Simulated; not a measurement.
# LiRh (P-6m2): notebook, part 2 of 2

## Step 3: Relaxation of cell and atoms, PBEsol, target pressure 2 GPa, at which the enthalpy is minimised

The input, input.yaml:

```yaml
crystal:
  lattice:
    - [2.6523004602, 0.0, 0.0]
    - [-1.3261502301, 2.296959577, 0.0]
    - [0.0, 0.0, 4.32660441]
  atoms:
    - { symbol: Rh, position: [0.6666666667, 0.3333333333, 0.0] }
    - { symbol: Li, position: [0.0, 0.0, 0.5] }
hamiltonian:
  xc: pbesol
  pseudopotentials: { kind: paw }
kpoints:
  mp_grid: { grid: [11, 11, 6] }
scf:
  occupations: { method: fermi_dirac, width: 0.05 }
output:
  forces: true
  stress: true
  eigenvalues: true
relax:
  f_tol: 0.01
  max_steps: 40
  cell: { stress_tol: 0.05, p_target: 2.0 }
```

Potentials or basis: built-in PAW.

Launch:

```
$ dft run input.yaml --threads 2 --pin off --max-ram 5632MiB --backend cpu --events-out ev --progress --plain --runs-dir out
```

Output:

```text
Warning: RAYON_NUM_THREADS=2 ignored (pool sized by the plan → 2); use --threads N
Engine: dft, x86_64-unknown-linux-gnu
Pseudopotentials: kind: paw
Pseudopotential: Rh, paw, valence charge 17, recommended cutoff 420 eV (normal), Rh.paw
Pseudopotential: Li, paw, valence charge 3, recommended cutoff 420 eV (normal), Li.paw
Functional definition: PBEsol
  exchange = pbesol_x
  correlation = pbesol_c
Crystal: 2 atoms, lattice volume = 26.359 Å³
Basis set: ecut = 420 eV, 537 PW (Γ), exchange–correlation on 36×36×60 points (8 copies of the dense FFT grid, shifted against one another)
Bands: 14, of which v1, the nominal top of the filled ones, is band 10 counted from 1 (9 counted from 0)
Symmetry: 12 space group operations
Space group: P-6m2 (ITA 187), of the structure as read, at distance tolerance 3.0e-5 Å
k-points: 64 of 726 (time reversal used)
Non-local potential: Rh, projectors of the file, l = 0: 3, l = 1: 2, l = 2: 2, l = 3: 1
Non-local potential: Li, projectors of the file, l = 0: 3, l = 1: 2, l = 2: 1
PAW form: soft (Blöchl's): semilocal exchange-correlation on the pseudo side does not see the compensation charge
PAW frozen core: Rh, regenerated for the run's functional, and the local potential with it (the file was generated under x = pbe(κ = 0.804, μ = 0.2195149727645171), c = pbe(β = 0.06672455060314922))
PAW one-centre angular grid: Rh, 590 points (default); XC on 64 Gauss nodes
PAW one-centre angular grid: Li, 110 points (default); XC on 64 Gauss nodes
Initial density: superposition of atomic densities (neutral atoms: chi_scale 0, normalization atom), corrected by the library's trained network
Initial wavefunctions: pseudopotential atomic-orbital guess
Functional: x = pbesol(κ = 0.804, μ = 0.12345679012345678), c = pbesol(β = 0.046)
SCF iter   1: F=—  HF=-6542.005705 eV  |F-HF|=—  |Δ(HF+E_count)|=         —  Δρ=1.23e-2  dr2=1.56e-2  ethr=1.77e-3  ⟨swp⟩=5.3  Hψ=4408  notcnv=0
preconditioner: auto → none  [insulator: Δε(μ)=0.148 eV  Ē_g=8.719 eV  σ=0.050 eV  W_gap=0.56  n_scr=2 (ndim 8)  ℏωp=22.9 eV  f_vac=0.000  D(μ)=1.50/eV (n_scr^D=22)  ε∞_Penn≈7.9]
[... 78 lines left out ...]
  E_aug_tail   = 0.000854  (compensation charges beyond the density's cutoff)
  E_ewald      = -2113.958577
  E_core_change = 0.276200  (= ΣΔE_core)
  E_smearing   = -0.013532  (= −TS)
  E_closure    = 0.000000  (closes the sum)
  Σ components = -6542.002892   (vs F -6542.002892, Δ=0.00e0)
--- Forces (eV/Å), atoms counted from 1 ---
  atom   1  Rh     0.00000000    -0.00000000     0.00000000
  atom   2  Li    -0.00000000    -0.00000000     0.00000000
  max |Σ_I F_I| component: 1.42e-17 eV/Å
--- Stress (GPa, compression-positive) ---
        1.997680       0.000000       0.000000
       -0.000000       1.997680       0.000000
        0.000000       0.000000       1.999049
  P = ⅓ Tr σ = 1.9981 GPa (19.981 kbar)
--- Band table (eV; the first three rows and the last of 64) ---
  k-point 0: bands = ["-65.1205", "-32.8538", "-32.7234", "-32.7234", "-31.6150", "6.7824", "9.1164", "10.7345", "10.7345", "13.1889", "13.1889", "13.6003", "20.7761", "30.4280"]
  k-point 1: bands = ["-65.1205", "-32.8592", "-32.7234", "-32.7234", "-31.6092", "6.8446", "9.2518", "10.7366", "10.7366", "13.0014", "13.1801", "13.1801", "21.6541", "30.3318"]
  k-point 2: bands = ["-65.1205", "-32.8698", "-32.7233", "-32.7233", "-31.5977", "6.9659", "9.7001", "10.7409", "10.7409", "11.7940", "13.1626", "13.1626", "23.6339", "29.6379"]
  k-point 63: bands = ["-65.0011", "-33.3058", "-33.1634", "-32.7355", "-31.5349", "9.7394", "9.8134", "10.6112", "11.0102", "12.2466", "16.3506", "19.3574", "19.9083", "21.7014"]
--- Relaxed structure (4 steps of the walk, 4 accepted, 1 SCFs on fresh bases) ---
  F+E_penalty+E_count = -6542.00289227 eV   max|allowed force component| = 1.099e-17 eV/Å   (the final SCF, on the basis selected at the relaxed cell)
  cell:  # Å, volume = 25.4109 Å³
    - [2.6176451339455573, 3.6616837974808475e-33, 0.0]
    - [-1.3088225669727787, 2.266947184089572, 0.0]
    - [0.0, 0.0, 4.282215373798556]
  atoms:
    - { symbol: Rh, position: [0.6666666666666666, 0.33333333333333337, 0.0] }
    - { symbol: Li, position: [-2.7755575615628914e-17, -1.6070660379498304e-34, 0.5] }
```

It took 7.3 s on 2 threads of AMD EPYC 7R43 (Zen 3), shared host; peak memory 0.38 GiB.

What came out:

- Free energy: -6542.0029 eV
- Relaxed volume: 12.71 Å³/atom
- Relaxed cell: a = 2.618 Å, b = 2.618 Å, c = 4.282 Å, α = 90.00°, β = 90.00°, γ = 120.00°
- Space group after relaxing (to 0.05 Å): P-6m2 (No. 187)
- Energy change on relaxing (the enthalpy is what falls): -1.7 meV/atom
- Ionic steps: 5
- Pressure after relaxing: 2.0 GPa
- Band gap on the k mesh: none (metal or under the smearing width)

Step by step:
| step | energy change (eV) | largest force (eV/Å) | volume (Å³) |
| --- | --- | --- | --- |
| 1 | 0.0000 | 0.0000 | 26.36 |
| 2 | 0.0048 | 0.0000 | 25.05 |
| 3 | -0.0040 | 0.0000 | 25.44 |
| 4 | -0.0036 | 0.0000 | 25.41 |
| 5 | -0.0034 | 0.0000 | 25.41 |

Final structure:
```xyz
2
Lattice="2.6176 0.0000 0.0000 -1.3088 2.2669 0.0000 0.0000 0.0000 4.2822" Properties=species:S:1:pos:R:3 pbc="T T T"
Rh    1.3088    0.7556    0.0000
Li    0.0000    0.0000    2.1411
```

Levels at points of the mesh, in eV from the Fermi level:
```csv
k point,band 6,band 7,band 8,band 9,band 10,band 11,band 12,band 13,band 14
"(0.00, 0.00, 0.00)",-6.02,-3.69,-2.07,-2.07,0.39,0.39,0.80,7.97,17.62
"(0.00, 0.00, -0.50)",-5.78,-2.48,-2.06,-2.06,-1.96,0.35,0.35,12.38,15.36
```

Caveat: the plane-wave basis is chosen anew once the cell has moved, so the energies of steps on either side of that aren't comparable; the PAW data sets come from PBE, with cores solved anew for the run's functional, which leaves a small shift of forces and pressure.

## Step 4: Relaxation of cell and atoms, PBEsol, target pressure 5 GPa, at which the enthalpy is minimised

input.yaml, as its differences from that of step 3:

```diff
@@ -22,2 +22,2 @@
   max_steps: 40
-  cell: { stress_tol: 0.05, p_target: 2.0 }
+  cell: { stress_tol: 0.05, p_target: 5.0 }
```

Launch:

```
$ dft run input.yaml --threads 2 --pin off --max-ram 5632MiB --backend cpu --events-out ev --progress --plain --runs-dir out
```

It took 6.8 s on 2 threads of AMD EPYC 7R43 (Zen 3), shared host; peak memory 0.38 GiB.

The run converged. Its results:

```
Free energy                                            : -6541.9902 eV
Relaxed volume                                         : 12.41 Å³/atom
Relaxed cell                                           : a = 2.604 Å, b = 2.604 Å, c = 4.227 Å, α = 90.00°, β = 90.00°, γ = 120.00°
Space group after relaxing (to 0.05 Å)                 : P-6m2 (No. 187)
Energy change on relaxing (the enthalpy is what falls) : +4.7 meV/atom
Ionic steps                                            : 5
Pressure after relaxing                                : 5.0 GPa
Band gap on the k mesh                                 : none (metal or under the smearing width)
```

The path:
| step | energy change (eV) | largest force (eV/Å) | volume (Å³) |
| --- | --- | --- | --- |
| 1 | 0.0000 | 0.0000 | 26.36 |
| 2 | 0.0398 | 0.0000 | 24.20 |
| 3 | 0.0067 | 0.0000 | 24.90 |
| 4 | 0.0089 | 0.0000 | 24.82 |
| 5 | 0.0094 | 0.0000 | 24.82 |

Final structure:
```
CELL_PARAMETERS angstrom
2.60403 0.00000 0.00000
-1.30201 2.25516 0.00000
0.00000 0.00000 4.22694
ATOMIC_POSITIONS crystal
Rh 0.66667 0.33333 0.00000
Li 0.00000 0.00000 0.50000
```

Levels at points of the mesh, in eV from the Fermi level:
| k point | band 8 | band 9 | band 10 | band 11 | band 12 | band 13 |
| --- | --- | --- | --- | --- | --- | --- |
| (0.00, 0.00, 0.00) | -2.12 | -2.12 | 0.40 | 0.40 | 0.87 | 8.29 |
| (0.00, 0.00, -0.50) | -2.11 | -2.11 | -1.94 | 0.36 | 0.36 | 12.67 |

Caveat: the plane-wave basis is chosen anew once the cell has moved, so the energies of steps on either side of that aren't comparable; the PAW data sets come from PBE, with cores solved anew for the run's functional, which leaves a small shift of forces and pressure.

## Step 5: Relaxation of cell and atoms, PBEsol, target pressure 10 GPa, at which the enthalpy is minimised

input.yaml, as its differences from that of step 4:

```diff
@@ -19,2 +19,6 @@
   eigenvalues: true
+  write_density: true
+  write_potential: true
+  elf: true
+  volumetric_format: npy
 relax:
@@ -22,2 +26,2 @@
   max_steps: 40
-  cell: { stress_tol: 0.05, p_target: 5.0 }
+  cell: { stress_tol: 0.05, p_target: 10.0 }
```

Launch:

```
$ dft run input.yaml --threads 2 --pin off --max-ram 5632MiB --backend cpu --events-out ev --progress --plain --runs-dir out
```

It took 8.9 s on 2 threads of AMD EPYC 7R43 (Zen 3), shared host; peak memory 0.38 GiB.

It converged, with:

```yaml
Free_energy: -6541.9505 eV
Relaxed_volume: 11.98 Å³/atom
Relaxed_cell: a = 2.584 Å, b = 2.584 Å, c = 4.145 Å, α = 90.00°, β = 90.00°, γ = 120.00°
Space_group_after_relaxing_to_0.05_Å: P-6m2 (No. 187)
Energy_change_on_relaxing_the_enthalpy_is_what_falls: +24.5 meV/atom
Ionic_steps: 6
Pressure_after_relaxing: 10.0 GPa
Band_gap_on_the_k_mesh: none (metal or under the smearing width)
```

Step by step:
| step | energy change (eV) | largest force (eV/Å) | volume (Å³) |
| --- | --- | --- | --- |
| 1 | 0.0000 | 0.0000 | 26.36 |
| 2 | 0.1611 | 0.0000 | 22.82 |
| 3 | 0.0369 | 0.0000 | 24.16 |
| 4 | 0.0473 | 0.0000 | 23.98 |
| 5 | 0.0482 | 0.0000 | 23.97 |
| 6 | 0.0490 | 0.0000 | 23.97 |

Final structure:
```
Rh Li
1.0
     2.58381    0.00000    0.00000
    -1.29190    2.23764    0.00000
     0.00000    0.00000    4.14537
Rh Li
1 1
Cartesian
  1.2919 0.7459 0.0000
  0.0000 0.0000 2.0727
```

Levels at points of the mesh, in eV from the Fermi level:
```csv
k point,band 8,band 9,band 10,band 11,band 12,band 13
"(0.00, 0.00, 0.00)",-2.19,-2.19,0.42,0.42,0.98,8.78
"(0.00, 0.00, -0.50)",-2.18,-2.18,-1.91,0.37,0.37,13.08
```

Caveat: the plane-wave basis is chosen anew once the cell has moved, so the energies of steps on either side of that aren't comparable; the PAW data sets come from PBE, with cores solved anew for the run's functional, which leaves a small shift of forces and pressure.

## Step 6: Relaxation of cell and atoms, PBEsol, target pressure 20 GPa, at which the enthalpy is minimised

input.yaml, as its differences from that of step 5:

```diff
@@ -19,6 +19,2 @@
   eigenvalues: true
-  write_density: true
-  write_potential: true
-  elf: true
-  volumetric_format: npy
 relax:
@@ -26,2 +22,2 @@
   max_steps: 40
-  cell: { stress_tol: 0.05, p_target: 10.0 }
+  cell: { stress_tol: 0.05, p_target: 20.0 }
```

Potentials or basis: built-in PAW.

Launch:

```
$ dft run input.yaml --threads 2 --pin off --max-ram 5632MiB --backend cpu --events-out ev --progress --plain --runs-dir out
```

It took 7.9 s on 2 threads of AMD EPYC 7R43 (Zen 3), shared host; peak memory 0.38 GiB.

It converged, with:

```yaml
Free_energy: -6541.8249 eV
Relaxed_volume: 11.30 Å³/atom
Relaxed_cell: a = 2.551 Å, b = 2.551 Å, c = 4.010 Å, α = 90.00°, β = 90.00°, γ = 120.00°
Space_group_after_relaxing_to_0.05_Å: P-6m2 (No. 187)
Energy_change_on_relaxing_the_enthalpy_is_what_falls: +87.3 meV/atom
Ionic_steps: 6
Pressure_after_relaxing: 20.0 GPa
Band_gap_on_the_k_mesh: none (metal or under the smearing width)
```

The path:
```csv
step,energy change (eV),largest force (eV/Å),volume (Å³)
1,0.0000,0.0000,26.36
2,0.1765,0.0000,22.72
3,0.1689,0.0000,22.64
4,0.1744,0.0000,22.60
5,0.1734,0.0000,22.61
6,0.1746,0.0000,22.61
```

Final structure:
```
CELL_PARAMETERS angstrom
2.55135 0.00000 0.00000
-1.27568 2.20954 0.00000
0.00000 0.00000 4.01000
ATOMIC_POSITIONS crystal
Rh 0.66667 0.33333 0.00000
Li 0.00000 0.00000 0.50000
```

Levels at points of the mesh, in eV from the Fermi level:
| k point | band 8 | band 9 | band 10 | band 11 | band 12 | band 13 |
| --- | --- | --- | --- | --- | --- | --- |
| (0.00, 0.00, 0.00) | -2.33 | -2.33 | 0.45 | 0.45 | 1.20 | 9.65 |
| (0.00, 0.00, -0.50) | -2.31 | -2.31 | -1.83 | 0.39 | 0.39 | 13.79 |

Caveat: the plane-wave basis is chosen anew once the cell has moved, so the energies of steps on either side of that aren't comparable; the PAW data sets come from PBE, with cores solved anew for the run's functional, which leaves a small shift of forces and pressure.

## Step 7: Overview

| cell | target pressure (GPa) | gap on the mesh (eV) | pressure (GPa) |
| --- | --- | --- | --- |
| relaxed | 0 | none | 0.0 |
| relaxed to 2 GPa | 2 | none | 2.0 |
| relaxed to 5 GPa | 5 | none | 5.0 |
| relaxed to 10 GPa | 10 | none | 10.0 |
| relaxed to 20 GPa | 20 | none | 20.0 |

Alike in all rows: task relaxation of cell and atoms; level PBEsol; potentials or basis built-in PAW; no spin polarisation; k mesh 11 × 11 × 6; cutoff (eV) 420; smearing fermi-dirac 0.05 eV.

Caveats: the plane-wave basis is chosen anew once the cell has moved, so the energies of steps on either side of that aren't comparable; the PAW data sets come from PBE, with cores solved anew for the run's functional, which leaves a small shift of forces and pressure.

Total energies depend on the potentials used, so only differences within one code and one set of settings carry meaning.
